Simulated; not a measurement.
# Se: candidate structures, part 3 of 4

2 trial structures of Se are relaxed, then compared.

DFT r2SCAN, scalar-relativistic, plane waves, PAW.

## Step 7: Coarse relaxation (candidate B)


File input.yaml:

```yaml
crystal:
  lattice:
    - [-1.9358315996, 1.9358315996, 1.9358315996]
    - [1.9358315996, -1.9358315996, 1.9358315996]
    - [1.9358315996, 1.9358315996, -1.9358315996]
  atoms:
    - { symbol: Se, position: [0.0, 0.0, 0.0] }
basis:
  ecutwfc: 500
kpoints:
  mp_grid: { grid: [6, 6, 6] }
hamiltonian:
  xc: r2scan
scf:
  occupations: { method: gaussian, width: 0.1 }
  lower_state_search: "off"
output:
  forces: true
  stress: true
  eigenvalues: true
relax:
  adjacent_minimum: "off"
  f_tol: 0.04
  max_steps: 70
  cell: { stress_tol: 0.4 }
```

The program printed:

```text
Warning: RAYON_NUM_THREADS=1 ignored (pool sized by the plan → 1); use --threads N
Engine: dft, x86_64-unknown-linux-gnu
Pseudopotentials: kind: paw
Pseudopotential: Se, paw, valence charge 16, recommended cutoff 500 eV (meta_gga), Se.paw
Functional definition: r2SCAN
  parameter k0 = 0.174
  parameter k1 = 0.065
  parameter a1 = 4.9479
  exchange = r2scan_x(k0 = k0, k1 = k1, a1 = a1)
  correlation = r2scan_c
Crystal: 1 atoms, lattice volume = 29.018 Å³
Basis set: ecut = 500 eV, 683 PW (Γ), exchange–correlation on 100×100×100 points (64 copies of the dense FFT grid, shifted against one another)
Bands: 12, of which v1, the nominal top of the filled ones, is band 8 counted from 1 (7 counted from 0)
Symmetry: 48 space group operations
Space group: Im-3m (ITA 229), of the structure as read, at distance tolerance 3.1e-5 Å
k-points: 16 of 216
Non-local potential: Se, projectors of the file, l = 0: 2, l = 1: 2, l = 2: 3, l = 3: 1
PAW form: soft (Blöchl's): semilocal exchange-correlation on the pseudo side does not see the compensation charge
PAW frozen core: Se, regenerated for the run's functional (the file was generated under x = pbe(κ = 0.804, μ = 0.2195149727645171), c = pbe(β = 0.06672455060314922))
PAW one-centre angular grid: Se, 590 points (default); XC on 160 Gauss nodes
Initial density: superposition of atomic densities (neutral atoms: chi_scale 0, normalization atom), corrected by the library's trained network
Initial wavefunctions: pseudopotential atomic-orbital guess
Functional: x = r2scan, c = r2scan; τ floored in thin density (d = 2e-4 eV/Å³)
SCF iter   1: F=-5476.906358 eV  HF=-5476.903912 eV  |F-HF|=2.45e-3  |Δ(HF+E_count)|=         —  Δρ=1.90e-3  dr2=9.04e-4  dr2_τ=9.74e-4  ethr=1.77e-3  ⟨swp⟩=5.1  Hψ=1180  notcnv=0
preconditioner: auto → none  [insulator: Δε(μ)=0.275 eV  Ē_g=13.758 eV  σ=0.100 eV  W_gap=0.73  n_scr=12 (ndim 8)  ℏωp=16.9 eV  f_vac=0.000  D(μ)=3.02/eV (n_scr^D=42)  ε∞_Penn≈2.5]
SCF iter   2: F=-5476.907446 eV  HF=-5476.907278 eV  |F-HF|=1.68e-4  |Δ(HF+E_count)|=   3.37e-3  Δρ=1.02e-3  dr2=1.60e-4  dr2_τ=1.75e-5  ethr=5.65e-6  ⟨swp⟩=2.0  Hψ=573  notcnv=0  defer=3
SCF iter   3: F=-5476.907469 eV  HF=-5476.907444 eV  |F-HF|=2.48e-5  |Δ(HF+E_count)|=   1.66e-4  Δρ=3.77e-4  dr2=2.24e-5  dr2_τ=9.02e-7  ethr=9.98e-7  ⟨swp⟩=2.0  Hψ=286  notcnv=0  defer=3
SCF iter   4: F=-5476.907470 eV  HF=-5476.907470 eV  |F-HF|=3.51e-7  |Δ(HF+E_count)|=   2.60e-5  Δρ=3.70e-5  dr2=3.29e-7  dr2_τ=9.68e-9  ethr=1.40e-7  ⟨swp⟩=2.0  Hψ=238  notcnv=0  defer=3
iter 5 did not close the SCF: its close was put off for the readings that it lacked (scf_convergence_deferred on its scf_iter line)
SCF iter   5: F=-5476.907470 eV  HF=-5476.907470 eV  |F-HF|=1.80e-9  |Δ(HF+E_count)|=   4.04e-7  Δρ=2.84e-6  dr2=2.35e-9  dr2_τ=9.81e-11  ethr=2.05e-9  ⟨swp⟩=2.0  Hψ=239  notcnv=0  defer=3
SCF iter   6: F=-5476.907470 eV  HF=-5476.907470 eV  |F-HF|=3.64e-12  |Δ(HF+E_count)|=   2.72e-9  Δρ=2.90e-7  dr2=1.11e-11  dr2_τ=1.05e-12  ethr=1.47e-11  ⟨swp⟩=1.5  Hψ=632  notcnv=0
SCF 1 converged in 6 iterations: F = -5476.907470 eV  dr2 = 1.11e-11
relax step   1: F+E_penalty+E_count = -5476.90747027 eV  Δ(F+E_penalty+E_count) = +0.000e0 eV  max|allowed force component| = 0.000e0 eV/Å  Δτ_max = 0.0000 Å  P = -11.209 GPa  Ω = 29.018 Å³  (6 SCF iters, dr2 threshold 1.00e-7 eV, accepted)
Crystal: 1 atoms, lattice volume = 24.977 Å³
Basis set: ecut = 500 eV, 627 PW (Γ), exchange–correlation on 100×100×100 points (64 copies of the dense FFT grid, shifted against one another)
Initial density: handed on by an earlier stage of this run
Initial wavefunctions: those handed on with the density
iter 1 solved again at ethr=2.08e-6 eV; its pass at ethr=3.10e-3 eV (dr2=3.33e-4 eV) is discarded
SCF iter   1: F=-5477.168768 eV  HF=-5477.126536 eV  |F-HF|=4.22e-2  |Δ(HF+E_count)|=         —  Δρ=1.56e-3  dr2=3.34e-4  dr2_τ=1.15e-2  ethr=2.08e-6  ⟨swp⟩=1.8  Hψ=1603  notcnv=0
preconditioner: auto → Kerker (q_TF=auto, 2.533 Å⁻¹)  [metal: Δε(μ)=0.089 eV  Ē_g=14.610 eV  σ=0.100 eV  W_gap=0.43  n_scr=12 (ndim 8)  ℏωp=18.2 eV  f_vac=0.000  D(μ)=2.05/eV (n_scr^D=18)]
SCF iter   2: F=-5477.173871 eV  HF=-5477.173572 eV  |F-HF|=2.98e-4  |Δ(HF+E_count)|=   4.70e-2  Δρ=1.11e-3  dr2=3.11e-4  dr2_τ=1.01e-5  ethr=2.08e-6  ⟨swp⟩=2.9  Hψ=481  notcnv=0
SCF iter   3: F=-5477.173892 eV  HF=-5477.173813 eV  |F-HF|=7.84e-5  |Δ(HF+E_count)|=   2.41e-4  Δρ=7.01e-4  dr2=1.29e-4  dr2_τ=1.23e-6  ethr=1.95e-6  ⟨swp⟩=1.3  Hψ=270  notcnv=0
SCF iter   4: F=-5477.173908 eV  HF=-5477.173903 eV  |F-HF|=5.00e-6  |Δ(HF+E_count)|=   8.96e-5  Δρ=1.32e-4  dr2=3.55e-6  dr2_τ=2.11e-7  ethr=8.09e-7  ⟨swp⟩=2.0  Hψ=301  notcnv=0
SCF iter   5: F=-5477.173907 eV  HF=-5477.173906 eV  |F-HF|=8.22e-7  |Δ(HF+E_count)|=   3.51e-6  Δρ=5.58e-5  dr2=5.48e-7  dr2_τ=2.44e-8  ethr=2.22e-8  ⟨swp⟩=2.0  Hψ=240  notcnv=0
SCF iter   6: F=-5477.173907 eV  HF=-5477.173907 eV  |F-HF|=5.04e-7  |Δ(HF+E_count)|=   4.23e-7  Δρ=3.62e-5  dr2=2.81e-7  dr2_τ=1.56e-8  ethr=3.43e-9  ⟨swp⟩=2.0  Hψ=272  notcnv=0
SCF iter   7: F=-5477.173907 eV  HF=-5477.173907 eV  |F-HF|=2.75e-7  |Δ(HF+E_count)|=   2.63e-7  Δρ=2.68e-5  dr2=1.55e-7  dr2_τ=7.74e-9  ethr=1.75e-9  ⟨swp⟩=1.0  Hψ=192  notcnv=0
SCF iter   8: F=-5477.173907 eV  HF=-5477.173907 eV  |F-HF|=5.36e-8  |Δ(HF+E_count)|=   2.56e-7  Δρ=1.15e-5  dr2=2.95e-8  dr2_τ=1.38e-9  ethr=6.25e-10  ⟨swp⟩=5.1  Hψ=877  notcnv=0
SCF 2 converged in 8 iterations: F = -5477.173907 eV  dr2 = 2.95e-8
relax step   2: F+E_penalty+E_count = -5477.17390745 eV  Δ(F+E_penalty+E_count) = -2.664e-1 eV  max|allowed force component| = 0.000e0 eV/Å  Δτ_max = 0.0000 Å  P = -9.446 GPa  Ω = 24.977 Å³  energy of the carried Pulay correction = +8.954e-5 eV  (8 SCF iters, dr2 threshold 1.00e-7 eV, accepted)
Crystal: 1 atoms, lattice volume = 21.331 Å³
Basis set: ecut = 500 eV, 555 PW (Γ), exchange–correlation on 100×100×100 points (64 copies of the dense FFT grid, shifted against one another)
iter 1 solved again at ethr=3.77e-6 eV; its pass at ethr=3.10e-3 eV (dr2=6.04e-4 eV) is discarded
SCF iter   1: F=-5477.326641 eV  HF=-5477.266877 eV  |F-HF|=5.98e-2  |Δ(HF+E_count)|=         —  Δρ=2.00e-3  dr2=6.03e-4  dr2_τ=1.49e-2  ethr=3.77e-6  ⟨swp⟩=1.4  Hψ=1617  notcnv=0
preconditioner: auto → none  [insulator: Δε(μ)=0.214 eV  Ē_g=15.560 eV  σ=0.100 eV  W_gap=0.74  n_scr=12 (ndim 8)  ℏωp=19.7 eV  f_vac=0.000  D(μ)=1.30/eV (n_scr^D=12)  ε∞_Penn≈2.6]
SCF iter   2: F=-5477.332996 eV  HF=-5477.332492 eV  |F-HF|=5.04e-4  |Δ(HF+E_count)|=   6.56e-2  Δρ=1.67e-3  dr2=5.41e-4  dr2_τ=1.07e-5  ethr=3.77e-6  ⟨swp⟩=2.2  Hψ=452  notcnv=0
SCF iter   3: F=-5477.333046 eV  HF=-5477.332995 eV  |F-HF|=5.05e-5  |Δ(HF+E_count)|=   5.03e-4  Δρ=5.66e-4  dr2=5.16e-5  dr2_τ=1.16e-6  ethr=3.38e-6  ⟨swp⟩=1.9  Hψ=301  notcnv=0
SCF iter   4: F=-5477.333051 eV  HF=-5477.333048 eV  |F-HF|=3.47e-6  |Δ(HF+E_count)|=   5.27e-5  Δρ=1.40e-4  dr2=3.85e-6  dr2_τ=1.76e-7  ethr=3.22e-7  ⟨swp⟩=2.3  Hψ=249  notcnv=0
SCF iter   5: F=-5477.333052 eV  HF=-5477.333052 eV  |F-HF|=1.17e-7  |Δ(HF+E_count)|=   3.97e-6  Δρ=2.61e-5  dr2=7.28e-8  dr2_τ=3.90e-9  ethr=6.25e-10  ⟨swp⟩=3.5  Hψ=923  notcnv=0
SCF 3 converged in 5 iterations: F = -5477.333052 eV  dr2 = 7.28e-8
relax step   3: F+E_penalty+E_count = -5477.33305177 eV  Δ(F+E_penalty+E_count) = -1.591e-1 eV  max|allowed force component| = 0.000e0 eV/Å  Δτ_max = 0.0000 Å  P = -3.462 GPa  Ω = 21.331 Å³  energy of the carried Pulay correction = +1.828e-4 eV  (5 SCF iters, dr2 threshold 1.00e-7 eV, accepted)
Crystal: 1 atoms, lattice volume = 19.674 Å³
Basis set: ecut = 500 eV, 531 PW (Γ), exchange–correlation on 100×100×100 points (64 copies of the dense FFT grid, shifted against one another)
iter 1 solved again at ethr=1.30e-6 eV; its pass at ethr=3.10e-3 eV (dr2=2.07e-4 eV) is discarded
SCF iter   1: F=-5477.343102 eV  HF=-5477.319146 eV  |F-HF|=2.40e-2  |Δ(HF+E_count)|=         —  Δρ=1.24e-3  dr2=2.06e-4  dr2_τ=4.57e-3  ethr=1.30e-6  ⟨swp⟩=2.0  Hψ=1580  notcnv=0
preconditioner: auto → Kerker (q_TF=auto, 2.636 Å⁻¹)  [metal: Δε(μ)=0.132 eV  Ē_g=16.089 eV  σ=0.100 eV  W_gap=0.48  n_scr=12 (ndim 8)  ℏωp=20.5 eV  f_vac=0.000  D(μ)=0.88/eV (n_scr^D=12)]
SCF iter   2: F=-5477.344719 eV  HF=-5477.344506 eV  |F-HF|=2.13e-4  |Δ(HF+E_count)|=   2.54e-2  Δρ=1.33e-3  dr2=3.06e-4  dr2_τ=4.75e-6  ethr=1.29e-6  ⟨swp⟩=2.1  Hψ=450  notcnv=0
SCF iter   3: F=-5477.344736 eV  HF=-5477.344657 eV  |F-HF|=7.87e-5  |Δ(HF+E_count)|=   1.51e-4  Δρ=8.72e-4  dr2=1.34e-4  dr2_τ=1.56e-6  ethr=1.29e-6  ⟨swp⟩=1.0  Hψ=256  notcnv=0
SCF iter   4: F=-5477.344746 eV  HF=-5477.344736 eV  |F-HF|=1.01e-5  |Δ(HF+E_count)|=   7.87e-5  Δρ=2.91e-4  dr2=1.65e-5  dr2_τ=6.38e-7  ethr=8.38e-7  ⟨swp⟩=2.0  Hψ=287  notcnv=0
SCF iter   5: F=-5477.344748 eV  HF=-5477.344746 eV  |F-HF|=2.80e-6  |Δ(HF+E_count)|=   9.87e-6  Δρ=1.35e-4  dr2=3.37e-6  dr2_τ=1.08e-7  ethr=1.03e-7  ⟨swp⟩=2.2  Hψ=233  notcnv=0
SCF iter   6: F=-5477.344749 eV  HF=-5477.344748 eV  |F-HF|=4.94e-7  |Δ(HF+E_count)|=   2.66e-6  Δρ=6.13e-5  dr2=6.78e-7  dr2_τ=2.18e-8  ethr=2.11e-8  ⟨swp⟩=2.0  Hψ=229  notcnv=0
SCF iter   7: F=-5477.344749 eV  HF=-5477.344749 eV  |F-HF|=2.23e-7  |Δ(HF+E_count)|=   3.23e-7  Δρ=4.03e-5  dr2=2.89e-7  dr2_τ=9.11e-9  ethr=4.24e-9  ⟨swp⟩=1.0  Hψ=192  notcnv=0
SCF iter   8: F=-5477.344749 eV  HF=-5477.344749 eV  |F-HF|=1.06e-8  |Δ(HF+E_count)|=   2.51e-7  Δρ=8.37e-6  dr2=1.16e-8  dr2_τ=4.03e-10  ethr=6.25e-10  ⟨swp⟩=2.1  Hψ=647  notcnv=0
SCF 4 converged in 8 iterations: F = -5477.344749 eV  dr2 = 1.16e-8
relax step   4: F+E_penalty+E_count = -5477.34474883 eV  Δ(F+E_penalty+E_count) = -1.170e-2 eV  max|allowed force component| = 0.000e0 eV/Å  Δτ_max = 0.0000 Å  P = +1.580 GPa  Ω = 19.674 Å³  energy of the carried Pulay correction = +2.297e-4 eV  (8 SCF iters, dr2 threshold 1.00e-7 eV, accepted)
Crystal: 1 atoms, lattice volume = 20.122 Å³
iter 1 solved again at ethr=1.53e-7 eV; its pass at ethr=3.10e-3 eV (dr2=2.44e-5 eV) is discarded
SCF iter   1: F=-5477.346737 eV  HF=-5477.344465 eV  |F-HF|=2.27e-3  |Δ(HF+E_count)|=         —  Δρ=4.05e-4  dr2=2.15e-5  dr2_τ=3.83e-4  ethr=1.53e-7  ⟨swp⟩=2.4  Hψ=1469  notcnv=0
preconditioner: auto → none  [insulator: Δε(μ)=0.231 eV  Ē_g=15.889 eV  σ=0.100 eV  W_gap=0.58  n_scr=12 (ndim 8)  ℏωp=20.3 eV  f_vac=0.000  D(μ)=1.11/eV (n_scr^D=12)  ε∞_Penn≈2.6]
SCF iter   2: F=-5477.346837 eV  HF=-5477.346829 eV  |F-HF|=8.87e-6  |Δ(HF+E_count)|=   2.36e-3  Δρ=3.23e-4  dr2=1.94e-5  dr2_τ=3.63e-7  ethr=1.34e-7  ⟨swp⟩=2.1  Hψ=329  notcnv=0
SCF iter   3: F=-5477.346839 eV  HF=-5477.346838 eV  |F-HF|=9.81e-7  |Δ(HF+E_count)|=   9.61e-6  Δρ=9.02e-5  dr2=1.12e-6  dr2_τ=4.20e-8  ethr=1.21e-7  ⟨swp⟩=1.9  Hψ=237  notcnv=0
SCF iter   4: F=-5477.346839 eV  HF=-5477.346839 eV  |F-HF|=1.89e-7  |Δ(HF+E_count)|=   1.27e-6  Δρ=1.22e-5  dr2=2.30e-8  dr2_τ=2.48e-9  ethr=6.25e-10  ⟨swp⟩=2.8  Hψ=751  notcnv=0
SCF iter   5: F=-5477.346839 eV  HF=-5477.346839 eV  |F-HF|=7.75e-10  |Δ(HF+E_count)|=   9.74e-8  Δρ=1.16e-5  dr2=2.39e-8  dr2_τ=7.92e-10  ethr=1.44e-10  ⟨swp⟩=4.8  Hψ=850  notcnv=0
SCF 5 converged in 5 iterations: F = -5477.346839 eV  dr2 = 2.39e-8
relax step   5: F+E_penalty+E_count = -5477.34683937 eV  Δ(F+E_penalty+E_count) = -2.091e-3 eV  max|allowed force component| = 0.000e0 eV/Å  Δτ_max = 0.0000 Å  P = -0.030 GPa  Ω = 20.122 Å³  energy of the carried Pulay correction = +2.167e-4 eV  (5 SCF iters, dr2 threshold 1.00e-7 eV, accepted)
Basis set: ecut = 500 eV, 531 PW (Γ), exchange–correlation on 96×96×96 points (64 copies of the dense FFT grid, shifted against one another)
Initial wavefunctions: pseudopotential atomic-orbital guess (no wavefunctions were taken with the density)
iter 1 solved again at ethr=4.96e-8 eV; its pass at ethr=3.10e-3 eV (dr2=7.94e-6 eV) is discarded
SCF iter   1: F=-5477.346670 eV  HF=-5477.346668 eV  |F-HF|=1.48e-6  |Δ(HF+E_count)|=         —  Δρ=4.42e-5  dr2=4.65e-8  dr2_τ=1.92e-7  ethr=4.96e-8  ⟨swp⟩=2.5  Hψ=1687  notcnv=0
preconditioner: auto → none  [insulator: Δε(μ)=0.230 eV  Ē_g=15.903 eV  σ=0.100 eV  W_gap=0.58  n_scr=12 (ndim 8)  ℏωp=20.3 eV  f_vac=0.000  D(μ)=1.11/eV (n_scr^D=12)  ε∞_Penn≈2.6]
SCF iter   2: F=-5477.346671 eV  HF=-5477.346670 eV  |F-HF|=1.84e-7  |Δ(HF+E_count)|=   2.21e-6  Δρ=2.26e-5  dr2=1.41e-8  dr2_τ=7.74e-9  ethr=2.91e-10  ⟨swp⟩=2.0  Hψ=315  notcnv=0
SCF iter   3: F=-5477.346671 eV  HF=-5477.346671 eV  |F-HF|=4.81e-9  |Δ(HF+E_count)|=   1.83e-7  Δρ=3.59e-6  dr2=3.96e-10  dr2_τ=2.18e-10  ethr=4.00e-12  ⟨swp⟩=3.4  Hψ=746  notcnv=0
SCF 6 converged in 3 iterations: F = -5477.346671 eV  dr2 = 3.96e-10
relax step   6: F+E_penalty+E_count = -5477.34667062 eV  Δ(F+E_penalty+E_count) = +1.688e-4 eV  max|allowed force component| = 0.000e0 eV/Å  Δτ_max = 0.0000 Å  P = -0.030 GPa  Ω = 20.122 Å³  stress off target by 2.97e-2 GPa  SCF on the basis re-selected at this cell (its energy is not comparable with the rows above)  (3 SCF iters)
basis re-selected at this cell: Δ(F+E_penalty+E_count) = +1.688e-4 eV, ΔP = -0.000 GPa vs the last step (what re-selecting the basis moved, of the pressure what is left beyond the Pulay correction that the steps carried, after the strain that the cell walked since its last selection, with what the two solves' SCF thresholds leave and, on support functions, any second-order correction that the steps lacked; it is no measure of the basis error at this ecutwfc). The dense FFT grid was sized anew with the basis: this SCF ran on 24×24×24 points, the steps before it on 25×25×25, so part of this shift can come from that change (see relax.cell in the input reference). This SCF's stress stands 2.97e-2 GPa from its target on what of the cell is left free (relax.cell.stress_tol is 4.00e-1 GPa) and its largest allowed force component is 0.00e0 eV/Å (relax.f_tol is 4.00e-2 eV/Å): within both
SCF converged after 3 iterations
Free energy (F): -5477.346671 eV
Harris-Foulkes:  -5477.346671 eV  (|F-HF|=4.81e-9)
Internal energy: -5477.341145 eV  (E = F + TS)
E sigma→0 (E₀):  -5477.343908 eV
Entropy (-TS):   -0.005526 eV (-5.526 meV/atom)
Fermi energy:    11.317964 eV
--- Per-component energies (eV) ---
  E_band       = -355.209387
  E_kinetic    = 116.897654
  E_local      = -2052.595542  (includes V_loc(G=0)·N_el)
  E_nonlocal   = -593.532699
  E_hartree    = 1034.395455
  E_xc         = -97.224231
  E_vxc        = -104.537784  (∫ρ·V_xc dr)
  E_paw        = -1926.165965  (= ΣΔE_a)
  E_vpaw       = 204.528584  (= ΣTr[D̂ρ^β])
  E_aug_tail   = -0.000200  (compensation charges beyond the density's cutoff)
  E_vtau       = 5.240103  (kinetic-family band-sum trace: ∫τ·v_τ [+ j·A + Jᵃ·Aᵃ] dr)
  E_ewald      = -1957.350846
  E_core_change = -1.764770  (= ΣΔE_core)
  E_smearing   = -0.005526  (= −TS)
  E_closure    = -0.000000  (closes the sum)
  Σ components = -5477.346671   (vs F -5477.346671, Δ=0.00e0)
--- Forces (eV/Å), atoms counted from 1 ---
  atom   1  Se     0.00000000     0.00000000    -0.00000000
  max |Σ_I F_I| component: 9.60e-30 eV/Å
--- Stress (GPa, compression-positive) ---
       -0.029742       0.000000      -0.000000
        0.000000      -0.029742      -0.000000
       -0.000000      -0.000000      -0.029742
  P = ⅓ Tr σ = -0.0297 GPa (-0.297 kbar)
--- Band table (eV; the first three rows and the last of 16) ---
  k-point 0: bands = ["-38.2154", "-38.2154", "-38.2154", "-38.2049", "-38.2049", "-5.7483", "14.2717", "14.2717", "14.2717", "23.7654", "24.1893", "24.1893"]
  k-point 1: bands = ["-38.2161", "-38.2136", "-38.2105", "-38.2057", "-38.2052", "-5.1373", "11.3031", "13.1933", "14.0706", "22.1650", "22.4897", "26.0916"]
  k-point 2: bands = ["-38.2175", "-38.2113", "-38.2060", "-38.2059", "-38.2007", "-3.4765", "6.6830", "11.6812", "13.6518", "19.6694", "20.6505", "27.6018"]
  k-point 15: bands = ["-38.2151", "-38.2151", "-38.1974", "-38.1974", "-38.1974", "0.5037", "7.6513", "7.6513", "7.6513", "15.8111", "15.8111", "35.4404"]
--- Relaxed structure (5 steps of the walk, 5 accepted, 1 SCFs on fresh bases) ---
  F+E_penalty+E_count = -5477.34667062 eV   max|allowed force component| = 0.000e0 eV/Å   (the final SCF, on the basis selected at the relaxed cell)
  cell:  # Å, volume = 20.1224 Å³
    - [-1.713456216162369, 1.713456216162369, 1.713456216162369]
    - [1.713456216162369, -1.713456216162369, 1.713456216162369]
    - [1.713456216162369, 1.713456216162369, -1.713456216162369]
  atoms:
    - { symbol: Se, position: [0.0, 0.0, 0.0] }
```

It took 4 s on 1 thread of an x86-64 CPU, shared host; peak memory 0.41 GiB.

The steps of the relaxation:

| step | E - E(step 1) (eV/cell) | largest force component (eV/Å) | pressure (GPa) | volume (Å³) |
| --- | --- | --- | --- | --- |
| 1 | 0.0000 | 0.0000 | -11.21 | 29.02 |
| 2 | -0.2664 | 0.0000 | -9.45 | 24.98 |
| 3 | -0.4256 | 0.0000 | -3.46 | 21.33 |
| 4 | -0.4373 | 0.0000 | 1.58 | 19.67 |
| 5 | -0.4394 | 0.0000 | -0.03 | 20.12 |
| 6 | -0.4392 | 0.0000 | -0.03 | 20.12 |

Step 1 is the start. Step 6 repeats the geometry before it on a plane-wave basis chosen anew for that cell, so its energy need not be comparable with the rows above.

Lengths and angles in the start's conventional setting:

|  | before | after | change |
| --- | --- | --- | --- |
| a (Å) | 3.872 | 3.427 | -11.5 % |
| b (Å) | 3.872 | 3.427 | -11.5 % |
| c (Å) | 3.872 | 3.427 | -11.5 % |
| volume (Å³/atom) | 29.02 | 20.12 | -30.7 % |
| shortest distance (Å) | 3.353 | 2.968 | -11.5 % |
| space group (0.01 Å) | Im-3m | Im-3m | same |

The run keeps the 48 symmetry operations of the start, so it could not have lowered the symmetry.

(Part 3 of 4 ends here.)
